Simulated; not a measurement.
# A point defect in Au (Gold): Au vacancy

What does a Au vacancy cost in Au (Gold), and how do its neighbours move? It is set in a cell of 27 host atoms.

The COD entry's cell or inner coordinates are ideal or old and differ from later refinements, so a difference from it is no clean test against experiment.

Program: an electronic-structure code. Level of theory: DFT PBE, scalar-relativistic, plane waves, PAW. These are calculated values, not measurements.

2 further runs of the same task are left out: 2 set aside as unsound or not needed.

## Step 1: The structure to begin with

Symmetry: Fm-3m, No. 225, cubic system. Conventional cell: a = 4.158 Å, b = 4.158 Å, c = 4.158 Å, α = 90.00°, β = 90.00°, γ = 90.00°. Au (site symmetry m-3m) has 12 Au at 2.94 Å as nearest neighbours.

Coordinates:

```xyz
1
Lattice="0.0000 2.0791 2.0791 2.0791 0.0000 2.0791 2.0791 2.0791 0.0000" Properties=species:S:1:pos:R:3 pbc="T T T"
Au    0.0000    0.0000    0.0000
```

It is the result of an earlier relaxation at this level (volume 17.97 Å³/atom; gap on the mesh: none (metal)).

## Step 2: The perfect supercell

input.yaml

```yaml
crystal:
  lattice:
    - [6.237169912, 0.0, -6.237169912]
    - [0.0, 6.237169912, -6.237169912]
    - [6.237169912, 6.237169912, 0.0]
  atoms:
    - { symbol: Au, position: [0.6666666667, 0.6666666667, 0.0] }
    - { symbol: Au, position: [0.6666666667, 0.6666666667, 0.3333333333] }
    - { symbol: Au, position: [0.6666666667, 0.6666666667, 0.6666666667] }
    - { symbol: Au, position: [0.6666666667, 0.3333333333, 1.0] }
    - { symbol: Au, position: [0.6666666667, 0.3333333333, 0.3333333333] }
    - { symbol: Au, position: [0.6666666667, 0.3333333333, 0.6666666667] }
    - { symbol: Au, position: [0.6666666667, 0.0, 0.0] }
    - { symbol: Au, position: [0.6666666667, 0.0, 0.3333333333] }
    - { symbol: Au, position: [0.6666666667, 0.0, 0.6666666667] }
    - { symbol: Au, position: [0.3333333333, 0.6666666667, 1.0] }
    - { symbol: Au, position: [0.3333333333, 0.6666666667, 0.3333333333] }
    - { symbol: Au, position: [0.3333333333, 0.6666666667, 0.6666666667] }
    - { symbol: Au, position: [0.3333333333, 0.3333333333, 0.0] }
    - { symbol: Au, position: [0.3333333333, 0.3333333333, 0.3333333333] }
    - { symbol: Au, position: [0.3333333333, 0.3333333333, 0.6666666667] }
    - { symbol: Au, position: [0.3333333333, 0.0, 0.0] }
    - { symbol: Au, position: [0.3333333333, 0.0, 0.3333333333] }
    - { symbol: Au, position: [0.3333333333, 0.0, 0.6666666667] }
    - { symbol: Au, position: [0.0, 0.6666666667, 0.0] }
    - { symbol: Au, position: [0.0, 0.6666666667, 0.3333333333] }
    - { symbol: Au, position: [0.0, 0.6666666667, 0.6666666667] }
    - { symbol: Au, position: [0.0, 0.3333333333, 0.0] }
    - { symbol: Au, position: [0.0, 0.3333333333, 0.3333333333] }
    - { symbol: Au, position: [0.0, 0.3333333333, 0.6666666667] }
    - { symbol: Au, position: [0.0, 0.0, 0.0] }
    - { symbol: Au, position: [0.0, 0.0, 0.3333333333] }
    - { symbol: Au, position: [0.0, 0.0, 0.6666666667] }
basis:
  ecutwfc: 420
  xc_grid: 2
kpoints:
  mp_grid: { grid: [4, 4, 4], shift: [0.0, 0.0, 0.0] }
hamiltonian:
  xc: pbe
scf:
  occupations: { method: gaussian, width: 0.1 }
output:
  forces: true
  stress: true
  eigenvalues: true
```

The run is started by

```sh
> dft run input.yaml --threads 8 --pin off --max-ram 22528MiB --backend cpu --events-out ev --progress --plain --runs-dir out
```

The program printed, shortened:

```text
Warning: RAYON_NUM_THREADS=8 ignored (pool sized by the plan → 8); use --threads N
[...]
Pseudopotentials: kind: paw
Pseudopotential: Au, paw, valence charge 19, recommended cutoff 420 eV (normal), Au.paw
Functional definition: PBE
[...]
Crystal: 27 atoms, lattice volume = 485.280 Å³
Basis set: ecut = 420 eV, 9409 PW (Γ), exchange–correlation on 120×120×120 points (8 copies of the dense FFT grid, shifted against one another)
Bands: 308, of which v1, the nominal top of the filled ones, is band 257 counted from 1 (256 counted from 0)
Symmetry: 1296 space group operations
Space group: Fm-3m (ITA 225), of the structure as read, at distance tolerance 7.9e-5 Å
k-points: 8 of 64
[...]
SCF iter   1: F=—  HF=-355031.623508 eV  |F-HF|=—  |Δ(HF+E_count)|=         —  Δρ=1.41e-3  dr2=1.27e-3  ethr=1.77e-3  ⟨swp⟩=4.8  Hψ=7579  notcnv=0  defer=152
[...]
SCF iter   6: F=-355031.638042 eV  HF=-355031.638042 eV  |F-HF|=1.11e-9  |Δ(HF+E_count)|=   8.50e-9  Δρ=9.05e-7  dr2=3.44e-9  ethr=9.81e-12  ⟨swp⟩=8.2  Hψ=9992  notcnv=0
[...]
SCF converged after 6 iterations
Free energy (F): -355031.638042 eV
[...]
E sigma→0 (E₀):  -355031.612368 eV
Entropy (-TS):   -0.051348 eV (-1.902 meV/atom)
Fermi energy:    19.153551 eV
[...]
--- Forces (eV/Å), atoms counted from 1 ---
  atom   1  Au    -0.00000000     0.00000000     0.00000000
  atom   2  Au    -0.00000000     0.00000000     0.00000000
  atom   3  Au     0.00000000     0.00000000    -0.00000000
  atom   4  Au     0.00000000     0.00000000    -0.00000000
  atom   5  Au     0.00000000     0.00000000     0.00000000
  atom   6  Au     0.00000000    -0.00000000    -0.00000000
  atom   7  Au     0.00000000    -0.00000000     0.00000000
  atom   8  Au     0.00000000     0.00000000    -0.00000000
[...]
--- Stress (GPa, compression-positive) ---
        0.107552      -0.000000       0.000000
        0.000000       0.107552      -0.000000
       -0.000000       0.000000       0.107552
  P = ⅓ Tr σ = 0.1076 GPa (1.076 kbar)
--- Band table (eV; the first three rows and the last of 8) ---
[...]
```

It took 60 s on 8 threads of Intel Xeon at 2.50GHz (Skylake/Cascade Lake), shared host; peak memory 4.2 GiB.

The supercell's rows, in vectors of the relaxed cell: -3 0 3; 0 -3 3; 0 0 3.

## Step 3: The defect cell

The atom at (0.667, 0.667, 0.000) of the supercell is taken out. The other atoms start on their ideal sites. Its neighbours are 12 Au at 2.94 Å.

## Step 4: Relaxing the defect

input.yaml, as its differences from that of step 2:

```diff
@@ -6,3 +6,2 @@
   atoms:
-    - { symbol: Au, position: [0.6666666667, 0.6666666667, 0.0] }
     - { symbol: Au, position: [0.6666666667, 0.6666666667, 0.3333333333] }
@@ -44,3 +43,11 @@
   forces: true
-  stress: true
+  stress: false
   eigenvalues: true
+  write_density: true
+  write_potential: true
+  elf: true
+  volumetric_format: npy
+relax:
+  adjacent_minimum: "off"
+  f_tol: 0.025
+  max_steps: 60
```

The run is started by

```sh
> dft run input.yaml --threads 8 --pin off --max-ram 22528MiB --backend cpu --events-out ev --progress --plain --runs-dir out
```

The program printed, shortened:

```text
Warning: RAYON_NUM_THREADS=8 ignored (pool sized by the plan → 8); use --threads N
[...]
[... 3 set-up lines as earlier in the session ...]
[...]
Crystal: 26 atoms, lattice volume = 485.280 Å³
Basis set: ecut = 420 eV, 9409 PW (Γ), exchange–correlation on 120×120×120 points (8 copies of the dense FFT grid, shifted against one another)
Bands: 297, of which v1, the nominal top of the filled ones, is band 247 counted from 1 (246 counted from 0)
Symmetry: 48 space group operations
[... 1 set-up line as earlier in the session ...]
k-points: 8 of 64
[...]
SCF iter   1: F=—  HF=-341881.753136 eV  |F-HF|=—  |Δ(HF+E_count)|=         —  Δρ=1.69e-3  dr2=7.07e-3  ethr=1.77e-3  ⟨swp⟩=4.5  Hψ=7314  notcnv=0  defer=197
[...]
relax step   4: F+E_penalty+E_count = -341881.91099887 eV  Δ(F+E_penalty+E_count) = -1.705e-7 eV  max|allowed force component| = 1.930e-2 eV/Å  Δτ_max = 0.0000 Å  (3 SCF iters, accepted)
SCF converged after 3 iterations
Free energy (F): -341881.910999 eV
[...]
E sigma→0 (E₀):  -341881.880586 eV
Entropy (-TS):   -0.060825 eV (-2.339 meV/atom)
Fermi energy:    18.218935 eV
[...]
--- Forces (eV/Å), atoms counted from 1 ---
  atom   1  Au    -0.01929963    -0.01929963     0.00000000
  atom   2  Au     0.01929963     0.01929963     0.00000000
  atom   3  Au     0.00000000     0.01929963    -0.01929963
  atom   4  Au    -0.01929963    -0.00000000    -0.01929963
  atom   5  Au    -0.00400324     0.00400324     0.00400324
  atom   6  Au     0.00000000    -0.01929963     0.01929963
  atom   7  Au     0.00400324    -0.00400324    -0.00400324
  atom   8  Au     0.01929963     0.00000000     0.01929963
[...]
--- Band table (eV; the first three rows and the last of 8) ---
[...]
```

## Step 5: The log goes on: Au vacancy (site a), charge +0, atoms relaxed at the host's cell

Output, continued, shortened:

```text
[...]
--- Relaxed structure (4 steps of the walk, 4 accepted, 0 SCFs on fresh bases) ---
  F+E_penalty+E_count = -341881.91099887 eV   max|allowed force component| = 1.930e-2 eV/Å
  atoms:
    - { symbol: Au, position: [0.6666666666666667, 0.6666666666666667, 0.32724641831528867] }
    - { symbol: Au, position: [0.6666666666666667, 0.6666666666666667, 0.6727535816847114] }
    - { symbol: Au, position: [0.6666666666666669, 0.3394202483513781, 1.0] }
    - { symbol: Au, position: [0.6666666666666667, 0.33942024835137813, 0.32724641831528867] }
    - { symbol: Au, position: [0.6659158601934285, 0.3335836021577463, 0.6669169354910793] }
    - { symbol: Au, position: [0.6666666666666667, -0.006086915018044647, 5.551115123125783e-17] }
    - { symbol: Au, position: [0.6674174731399048, -0.0002502688244127027, 0.33308306450892056] }
[...]
    - { symbol: Au, position: [0.3342454420126381, -0.0009121086793047462, 0.3324212246540286] }
    - { symbol: Au, position: [0.334245442012638, -0.0009121086793046351, 0.6675787753459714] }
    - { symbol: Au, position: [-0.006086915018044647, 0.6666666666666667, 5.551115123125783e-17] }
    - { symbol: Au, position: [-0.0002502688244127027, 0.6674174731399048, 0.33308306450892056] }
    - { symbol: Au, position: [-0.006086915018044703, 0.6666666666666667, 0.6727535816847116] }
    - { symbol: Au, position: [-0.00608691501804462, 0.3394202483513781, 2.7755575615628914e-17] }
    - { symbol: Au, position: [-0.0009121086793047462, 0.3342454420126381, 0.3324212246540286] }
    - { symbol: Au, position: [-0.0009121086793046351, 0.334245442012638, 0.6675787753459714] }
    - { symbol: Au, position: [-0.0002502688244126971, -0.00025026882441269734, 0.0007508064732381955] }
    - { symbol: Au, position: [-0.00025026882441269723, -0.00025026882441269723, 0.33308306450892056] }
    - { symbol: Au, position: [-0.0009121086793046838, -0.0009121086793046838, 0.6675787753459714] }
```

Run time: 3.6 min. Hardware: 8 threads of Intel Xeon at 2.50GHz (Skylake/Cascade Lake), shared host; peak memory 4.2 GiB.

Step by step:

```
step  energy from step 1 (eV/cell)  largest force component (eV/Å)
   1                        0.0000                          0.2769
   2                       -0.0286                          0.2643
   3                       -0.1397                          0.0193
   4                       -0.1397                          0.0193
```

Step 1 is the start. Step 4 solves the same geometry again.

The largest move, 0.05 Å, is shared by several atoms, Au1 among them.

The maps below use the cell's axes, with the origin moved to put the defect at the centre.

Density in a lattice plane of the grid's cell (edges 8.82 and 8.82 Å, at 0.510 of the third edge), which holds Au.

Ten even steps from '0' (0.01 e/Å³) to '9' (13.75 e/Å³):
```
000000000000000000000000
001331000013210000133100
001586200026851000269620
000389510004994000048840
000035410001353100002431
000000100000001000000000
000000000000000000000000
000100000000000000010000
001453000000000000255200
001598300000000000279720
000267510000000000037740
000012210000000000001220
000000000000000000000000
000000000000000000000000
001210000012200000132000
002674100026851000377410
001598300014984000159830
000146410001453100014530
000001100000011000000110
000000000000000000000000
```
Columns run along the first of these edges and rows up along the second, over one cell in 24 and 20 even steps from the bottom left corner. Atoms in the plane (fractional): Au at (0.51, 0.82), Au at (0.51, 0.16), Au at (0.18, 0.49), Au at (0.18, 0.82), Au at (0.18, 0.16), Au at (0.84, 0.49), Au at (0.84, 0.82), Au at (0.84, 0.16).

ELF in the same plane.

Values, 12 rows by 12 columns:
```
0.19 0.44 0.45 0.23 0.21 0.42 0.46 0.21 0.21 0.44 0.47 0.23
0.20 0.44 0.72 0.52 0.21 0.47 0.73 0.50 0.19 0.47 0.74 0.52
0.24 0.22 0.52 0.57 0.28 0.25 0.55 0.55 0.24 0.22 0.51 0.54
0.20 0.21 0.21 0.28 0.25 0.12 0.24 0.29 0.22 0.21 0.20 0.25
0.19 0.42 0.48 0.26 0.12 0.05 0.04 0.11 0.23 0.45 0.45 0.21
0.16 0.46 0.73 0.55 0.24 0.04 0.01 0.03 0.21 0.51 0.74 0.51
0.23 0.21 0.49 0.55 0.29 0.11 0.03 0.03 0.10 0.26 0.52 0.52
0.20 0.21 0.19 0.24 0.22 0.23 0.21 0.10 0.19 0.24 0.22 0.24
0.20 0.44 0.47 0.22 0.21 0.45 0.52 0.27 0.23 0.50 0.48 0.23
0.20 0.47 0.74 0.52 0.20 0.45 0.74 0.53 0.22 0.48 0.75 0.50
0.23 0.23 0.51 0.54 0.25 0.21 0.51 0.52 0.24 0.23 0.50 0.53
0.17 0.19 0.20 0.24 0.20 0.19 0.16 0.23 0.20 0.20 0.20 0.23
```
Columns run along the first of these edges and rows up along the second, over one cell in 12 and 12 even steps from the bottom left corner. Atoms in the plane (fractional): Au at (0.51, 0.82), Au at (0.51, 0.16), Au at (0.18, 0.49), Au at (0.18, 0.82), Au at (0.18, 0.16), Au at (0.84, 0.49), Au at (0.84, 0.82), Au at (0.84, 0.16).

Both are smooth fields of the valence electrons: close to the nuclei they are not physical.

## Step 6: Formation energy and levels

| charge | E(defect cell) - E(host) (eV) | formation energy (eV) | moment over the host's (μB) | largest move (Å) | neighbours |
| --- | --- | --- | --- | --- | --- |
| 0 | 13149.732 | 0.41 | 0.00 | 0.05 | 12 Au at 2.89 Å |

Atoms are taken from and returned to the elements' standard states: Au -13149.326 eV an atom at this level.

## Step 7: What came out

| quantity | value |
| --- | --- |
| formation energy, neutral | 0.41 eV |
| nearest atoms after relaxation, one image of each, neutral | 12 Au at 2.89 Å |

**Reading.** Forming the neutral defect takes 0.41 eV with the elements as reservoirs. Spin polarisation was off in the neutral run, so a moment could not show there. A cell of 27 sites leaves finite-size errors of tenths of an eV, or more where the defect fills or empties host bands. A distortion of lower symmetry was not tried. The runs treat Au without spin-orbit coupling.
